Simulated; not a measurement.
# Cu in [Ar] 3d10 4s1: an all-electron calculation

Wanted: eigenvalues, radial structure and energy terms of neutral copper.

The numbers are computed with a radial shooting solver on a logarithmic mesh, Libxc functionals (non-relativistic Kohn-Sham, exchange-only PBE, spin-polarised, spherical densities, point nucleus; open shells are filled with parallel spins first), except any that are marked as measured or tabulated.

## 1. The atom as given

```
element       : copper (Z = 29)
charge        : 0
electrons     : 29
configuration : [Ar] 3d10 4s1
```

The outer shells:

Cu
```
[Ar] core
3d [↑↓][↑↓][↑↓][↑↓][↑↓]
4s [↑ ]
```

## 2. The calculation

Input:

```text
Z 29
configuration [Ar] 3d10 4s1 4p0 5s0
relativity non-relativistic
functional pbe,
spin polarised
nucleus point
```

What does the calculation give?

As calculated:

| quantity | value |
| --- | --- |
| total energy | -1638.95901 hartree |
| exchange-correlation share of it | 4.00 % |
| −T/E | 1.0000 |
| highest occupied level | 3d down, -4.273 eV |
| most extended occupied level | 4s up, <r> = 3.04 bohr |
| radius at density 0.001 e/bohr³ | 4.15 bohr |
| maxima of the radial density | 3 |
| ionisation energy, NIST | 7.726 (exp.) eV |

What this shows: 4 principal shells are occupied and 3 maxima appear in the radial density; where shells overlap, one shows as a shoulder or not at all. −T/E = 1.0000, near the virial value of 1. The top level binds by 4.273 eV, 55 % of the NIST ionisation energy of 7.726 eV; the potential of a semilocal functional falls off too fast, so its top eigenvalue is too shallow. 

**Sources of the measured values.**

NIST reports: ionisation energy of Cu 7.72638 eV.

Time and hardware: the run behind this took 0.1 s (wall time) on one thread (processor not recorded).
